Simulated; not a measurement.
# The scandium atom (doublet): density functionals in def2-TZVP

Aim: run the scandium atom (doublet) with a set of functionals in one basis and compare levels, spin and time.

Computed with an electronic-structure code, Gaussian basis. Level: def2-TZVP, all electrons in the functionals, frozen cores in the correlation of double hybrids and RPA.

The runs, in order: SPW92, PBE, BLYP, revPBE, r2SCAN, B97M-V, PBE0, B3LYP, r2SCANh, r2SCAN0, BHLYP, CAM-B3LYP, wB97X-V, wB97M-V, HSE06, B2PLYP, PBE-QIDH, RPA-PBE.

## (1) The atom

A free atom, in its lowest state of this spin that the program finds.

1 atom, charge 0, spin multiplicity 2.

No dispersion term is added; B97M-V, wB97X-V, wB97M-V hold VV10 nonlocal correlation. B3LYP takes the VWN-RPA correlation. HSE06 is the plane-wave form.

## (2) SPW92 (unrestricted)

The input, in.yaml:

```yaml
crystal:
  periodic: [false, false, false]
  atoms:
    - {symbol: Sc, position_ang: [0.000000, 0.000000, 0.000000]}
basis:
  gaussian: {orbitals: def2-TZVP}
magnetization: {spin_polarized: true, initial_magnetization: 1}
hamiltonian: {xc: {name: SPW92}}
```

Command:

```sh
$ dft run in.yaml --threads 1 --pin off --events-out ev --progress --plain --max-ram 3916MiB
```

Log:

```text
Functional definition: SPW92
  name "SPW92"
  cite "Dirac, Proc. Camb. Phil. Soc. 26, 376 (1930) doi:10.1017/S0305004100016108"
  cite "Slater, Phys. Rev. 81, 385 (1951) doi:10.1103/PhysRev.81.385"
  cite "Perdew & Wang, Phys. Rev. B 45, 13244 (1992) doi:10.1103/PhysRevB.45.13244"
  exchange = slater_x
  correlation = pw_c
410 factors; their error is unknown
mean field evaluation 1: about -20628.3096 eV, gradient 4.7e1 eV
mean field evaluation 2: about -20612.3226 eV, gradient 8.1e1 eV
mean field evaluation 4: about -20643.7236 eV, gradient 5.4e0 eV
mean field evaluation 8: about -20643.7794 eV, gradient 4.1e0 eV
mean field evaluation 16: about -20643.9201 eV, gradient 8.1e-4 eV
mean field evaluation 32: about -20643.8795 eV, gradient 2.5e-1 eV
mean field evaluation 64: about -20643.9201 eV, gradient 1.2e-2 eV
mean field evaluation 96: about -20641.5154 eV, gradient 1.5e1 eV
mean field evaluation 128: about -20642.6277 eV, gradient 1.4e0 eV
mean field evaluation 160: about -20642.6942 eV, gradient 6.2e-1 eV
mean field evaluation 192: about -20643.9183 eV, gradient 1.4e-1 eV
mean field -20643.92010242 eV, -758.6500708123 hartree, gradient 1.9e-6 eV, S^2 0.960563; 8 other end points of the search recorded, 0 dependent functions left out
reference -20643.92012669 eV, -758.6500717043 hartree; 11, 10 occupied and 34, 35 virtual orbitals, 410 factors
Total energy: -20643.92012669 eV, -758.6500717043 hartree
```

Run time: 3.8 s. Hardware: 1 thread of Intel Xeon, shared host.

From the report: ⟨S²⟩ of the determinant 0.961 (pure doublet: 0.75).

## (3) PBE (unrestricted)

in.yaml, as its differences from that of step 2:

```diff
@@ -7,2 +7,3 @@
 magnetization: {spin_polarized: true, initial_magnetization: 1}
-hamiltonian: {xc: {name: SPW92}}
+hamiltonian: {xc: {name: PBE}}
+output: {orbitals: {seedname: orbitals}}
```

The command is unchanged.

Log (excerpt; [...] marks lines left out):

```text
Functional definition: PBE
  name "PBE"
  cite "Perdew, Burke & Ernzerhof, Phys. Rev. Lett. 77, 3865 (1996) doi:10.1103/PhysRevLett.77.3865"
  parent pbe
[...]
410 factors; their error is unknown
[...]
mean field -20690.95831514 eV, -760.3786932459 hartree, gradient 8.9e-6 eV, S^2 1.097272; 8 other end points of the search recorded, 0 dependent functions left out
reference -20690.95834037 eV, -760.3786941733 hartree; 11, 10 occupied and 34, 35 virtual orbitals, 410 factors
Total energy: -20690.95834037 eV, -760.3786941733 hartree
```

Run time: 8 s. Hardware: 1 thread of Intel Xeon, shared host.

From the report: ⟨S²⟩ of the determinant 1.097 (pure doublet: 0.75).

## (4) BLYP (unrestricted)

in.yaml, as its differences from that of step 3:

```diff
@@ -7,3 +7,2 @@
 magnetization: {spin_polarized: true, initial_magnetization: 1}
-hamiltonian: {xc: {name: PBE}}
-output: {orbitals: {seedname: orbitals}}
+hamiltonian: {xc: {name: BLYP}}
```

Same command.

Log (excerpt; [...] marks lines left out):

```text
Functional definition: BLYP
  name "BLYP"
  cite "Becke, Phys. Rev. A 38, 3098 (1988) doi:10.1103/PhysRevA.38.3098"
  cite "Lee, Yang & Parr, Phys. Rev. B 37, 785 (1988) doi:10.1103/PhysRevB.37.785"
[...]
410 factors; their error is unknown
[...]
mean field -20697.68135822 eV, -760.6257605223 hartree, gradient 2.8e-6 eV, S^2 1.010710; 7 other end points of the search recorded, 0 dependent functions left out
reference -20697.68154624 eV, -760.6257674320 hartree; 11, 10 occupied and 34, 35 virtual orbitals, 410 factors
Total energy: -20697.68154624 eV, -760.6257674320 hartree
```

Run time: 8 s. Hardware: 1 thread of Intel Xeon, shared host.

From the report: ⟨S²⟩ of the determinant 1.011 (pure doublet: 0.75).

## (5) revPBE (unrestricted)

in.yaml, as its differences from that of step 4:

```diff
@@ -7,2 +7,2 @@
 magnetization: {spin_polarized: true, initial_magnetization: 1}
-hamiltonian: {xc: {name: BLYP}}
+hamiltonian: {xc: {name: revPBE}}
```

The command is unchanged.

Log (excerpt; [...] marks lines left out):

```text
Functional definition: revPBE
  name "revPBE"
  cite "Zhang & Yang, Phys. Rev. Lett. 80, 890 (1998) doi:10.1103/PhysRevLett.80.890"
  cite "Perdew, Burke & Ernzerhof, Phys. Rev. Lett. 77, 3865 (1996) doi:10.1103/PhysRevLett.77.3865"
[...]
410 factors; their error is unknown
[...]
mean field -20694.38595927 eV, -760.5046568445 hartree, gradient 1.4e-5 eV, S^2 1.164374; 8 other end points of the search recorded, 0 dependent functions left out
reference -20694.38599046 eV, -760.5046579908 hartree; 11, 10 occupied and 34, 35 virtual orbitals, 410 factors
Total energy: -20694.38599046 eV, -760.5046579908 hartree
```

Wall time 8 s (1 thread of Intel Xeon, shared host).

From the report: ⟨S²⟩ of the determinant 1.164 (pure doublet: 0.75).

## (6) r2SCAN (unrestricted)

in.yaml, as its differences from that of step 5:

```diff
@@ -7,2 +7,2 @@
 magnetization: {spin_polarized: true, initial_magnetization: 1}
-hamiltonian: {xc: {name: revPBE}}
+hamiltonian: {xc: {name: r2SCAN}}
```

The command is unchanged.

Log (excerpt; [...] marks lines left out):

```text
Functional definition: r2SCAN
  name "r2SCAN"
  cite "Furness, Kaplan, Ning, Perdew & Sun, J. Phys. Chem. Lett. 11, 8208 (2020) doi:10.1021/acs.jpclett.0c02405"
  cite "Furness, Kaplan, Ning, Perdew & Sun, J. Phys. Chem. Lett. 11, 9248 (2020) doi:10.1021/acs.jpclett.0c03077"
  parent r2scan
[...]
410 factors; their error is unknown
[...]
mean field -20696.02627368 eV, -760.5649372871 hartree, gradient 2.2e-5 eV, S^2 1.247258; 12 other end points of the search recorded, 0 dependent functions left out
reference -20696.02630125 eV, -760.5649383005 hartree; 11, 10 occupied and 34, 35 virtual orbitals, 410 factors
Total energy: -20696.02630125 eV, -760.5649383005 hartree
```

Wall time 21 s (1 thread of Intel Xeon, shared host).

From the report: ⟨S²⟩ of the determinant 1.247 (pure doublet: 0.75).

## (7) B97M-V (unrestricted)

in.yaml, as its differences from that of step 6:

```diff
@@ -7,2 +7,2 @@
 magnetization: {spin_polarized: true, initial_magnetization: 1}
-hamiltonian: {xc: {name: r2SCAN}}
+hamiltonian: {xc: {name: B97M-V}}
```

Same command.

Log (excerpt; [...] marks lines left out):

```text
Functional definition: B97M-V
  name "B97M-V"
  cite "Mardirossian & Head-Gordon, J. Chem. Phys. 142, 074111 (2015) doi:10.1063/1.4907719"
  cite "Becke, J. Chem. Phys. 107, 8554 (1997) doi:10.1063/1.475007"
  cite "Vydrov & Van Voorhis, J. Chem. Phys. 133, 244103 (2010) doi:10.1063/1.3521275"
  # Of w^i u^j: cxij and so on, Table III.
[...]
  gx(w, u) = cx00 + cx01*u + cx02*u^2 + (cx10 + cx11*u)*w
  gss(w, u) = css00 + css02*u^2 + css10*w + (css32*w^3 + css42*w^4)*u^2
  gos(w, u) = cos00 + cos01*u + cos03*u^3 + cos10*w + cos32*w^3*u^2
[...]
      + integral(e_c_pw_mod_opposite_spin*gos(b97_w_opposite, b97_u_opposite)) + vv10(b, c)
410 factors; their error is unknown
[...]
mean field -20691.77353531 eV, -760.4086520347 hartree, gradient 6.1e-6 eV, S^2 0.952356; 8 other end points of the search recorded, 0 dependent functions left out
reference -20691.77357301 eV, -760.4086534203 hartree; 11, 10 occupied and 34, 35 virtual orbitals, 410 factors
Total energy: -20691.77357301 eV, -760.4086534203 hartree
```

Run time: 28 s. Hardware: 1 thread of Intel Xeon, shared host.

From the report: ⟨S²⟩ of the determinant 0.952 (pure doublet: 0.75).

## (8) PBE0 (unrestricted)

in.yaml, as its differences from that of step 7:

```diff
@@ -7,2 +7,3 @@
 magnetization: {spin_polarized: true, initial_magnetization: 1}
-hamiltonian: {xc: {name: B97M-V}}
+hamiltonian: {xc: {name: PBE0}}
+output: {orbitals: {seedname: orbitals}}
```

Same command.

Log (excerpt; [...] marks lines left out):

```text
Functional definition: PBE0
  name "PBE0"
  cite "Adamo & Barone, J. Chem. Phys. 110, 6158 (1999) doi:10.1063/1.478522"
  cite "Perdew, Burke & Ernzerhof, Phys. Rev. Lett. 77, 3865 (1996) doi:10.1103/PhysRevLett.77.3865"
  parent pbe
[...]
284 factors; integrals over basis functions are off by at most 1.2e-4 eV
[...]
mean field -20692.03547559 eV, -760.4182781625 hartree, gradient 3.7e-6 eV, S^2 0.871985; 3 other end points of the search recorded, 0 dependent functions left out
reference -20692.03549424 eV, -760.4182788478 hartree; 11, 10 occupied and 34, 35 virtual orbitals, 284 factors
Total energy: -20692.03549424 eV, -760.4182788478 hartree
```

Wall time 3.2 s (1 thread of Intel Xeon, shared host).

From the report: ⟨S²⟩ of the determinant 0.872 (pure doublet: 0.75).

## (9) B3LYP (unrestricted)

in.yaml, as its differences from that of step 8:

```diff
@@ -7,3 +7,2 @@
 magnetization: {spin_polarized: true, initial_magnetization: 1}
-hamiltonian: {xc: {name: PBE0}}
-output: {orbitals: {seedname: orbitals}}
+hamiltonian: {xc: {name: B3LYP}}
```

The command is unchanged.

Log (excerpt; [...] marks lines left out):

```text
Functional definition: B3LYP
  name "B3LYP"
  cite "Stephens, Devlin, Chabalowski & Frisch, J. Phys. Chem. 98, 11623 (1994) doi:10.1021/j100096a001"
  cite "Becke, Phys. Rev. A 38, 3098 (1988) doi:10.1103/PhysRevA.38.3098"
  cite "Lee, Yang & Parr, Phys. Rev. B 37, 785 (1988) doi:10.1103/PhysRevB.37.785"
  cite "Vosko, Wilk & Nusair, Can. J. Phys. 58, 1200 (1980) doi:10.1139/p80-159"
[...]
284 factors; integrals over basis functions are off by at most 1.2e-4 eV
[...]
mean field -20697.80240017 eV, -760.6302087321 hartree, gradient 1.5e-6 eV, S^2 0.821374; 5 other end points of the search recorded, 0 dependent functions left out
reference -20697.80254141 eV, -760.6302139222 hartree; 11, 10 occupied and 34, 35 virtual orbitals, 284 factors
Total energy: -20697.80254141 eV, -760.6302139222 hartree
```

Run time: 3.2 s. Hardware: 1 thread of Intel Xeon, shared host.

From the report: ⟨S²⟩ of the determinant 0.821 (pure doublet: 0.75).

## (10) r2SCANh (unrestricted)

in.yaml, as its differences from that of step 9:

```diff
@@ -7,2 +7,2 @@
 magnetization: {spin_polarized: true, initial_magnetization: 1}
-hamiltonian: {xc: {name: B3LYP}}
+hamiltonian: {xc: {name: r2SCANh}}
```

Same command.

Log (excerpt; [...] marks lines left out):

```text
Functional definition: r2SCANh
  name "r2SCANh"
  cite "Bursch, Neugebauer, Ehlert & Grimme, J. Chem. Phys. 156, 134105 (2022) doi:10.1063/5.0086040"
  cite "Furness, Kaplan, Ning, Perdew & Sun, J. Phys. Chem. Lett. 11, 8208 (2020) doi:10.1021/acs.jpclett.0c02405"
  cite "Furness, Kaplan, Ning, Perdew & Sun, J. Phys. Chem. Lett. 11, 9248 (2020) doi:10.1021/acs.jpclett.0c03077"
  parent r2scan
[...]
284 factors; integrals over basis functions are off by at most 1.2e-4 eV
[...]
mean field -20695.96029435 eV, -760.5625125915 hartree, gradient 6.9e-6 eV, S^2 1.165731; 8 other end points of the search recorded, 0 dependent functions left out
reference -20695.96031926 eV, -760.5625135069 hartree; 11, 10 occupied and 34, 35 virtual orbitals, 284 factors
Total energy: -20695.96031926 eV, -760.5625135069 hartree
```

Run time: 10 s. Hardware: 1 thread of Intel Xeon, shared host.

From the report: ⟨S²⟩ of the determinant 1.166 (pure doublet: 0.75).

## (11) r2SCAN0 (unrestricted)

in.yaml, as its differences from that of step 10:

```diff
@@ -7,2 +7,2 @@
 magnetization: {spin_polarized: true, initial_magnetization: 1}
-hamiltonian: {xc: {name: r2SCANh}}
+hamiltonian: {xc: {name: r2SCAN0}}
```

Same command.

Log (excerpt; [...] marks lines left out):

```text
Functional definition: r2SCAN0
  name "r2SCAN0"
  cite "Bursch, Neugebauer, Ehlert & Grimme, J. Chem. Phys. 156, 134105 (2022) doi:10.1063/5.0086040"
  cite "Furness, Kaplan, Ning, Perdew & Sun, J. Phys. Chem. Lett. 11, 8208 (2020) doi:10.1021/acs.jpclett.0c02405"
  cite "Furness, Kaplan, Ning, Perdew & Sun, J. Phys. Chem. Lett. 11, 9248 (2020) doi:10.1021/acs.jpclett.0c03077"
  parent r2scan
[...]
284 factors; integrals over basis functions are off by at most 1.2e-4 eV
[...]
mean field -20695.88762592 eV, -760.5598420760 hartree, gradient 1.6e-5 eV, S^2 1.026554; 7 other end points of the search recorded, 0 dependent functions left out
reference -20695.88764689 eV, -760.5598428466 hartree; 11, 10 occupied and 34, 35 virtual orbitals, 284 factors
Total energy: -20695.88764689 eV, -760.5598428466 hartree
```

Run time: 9 s. Hardware: 1 thread of Intel Xeon, shared host.

From the report: ⟨S²⟩ of the determinant 1.027 (pure doublet: 0.75).

(Part 1 of 2 ends here.)
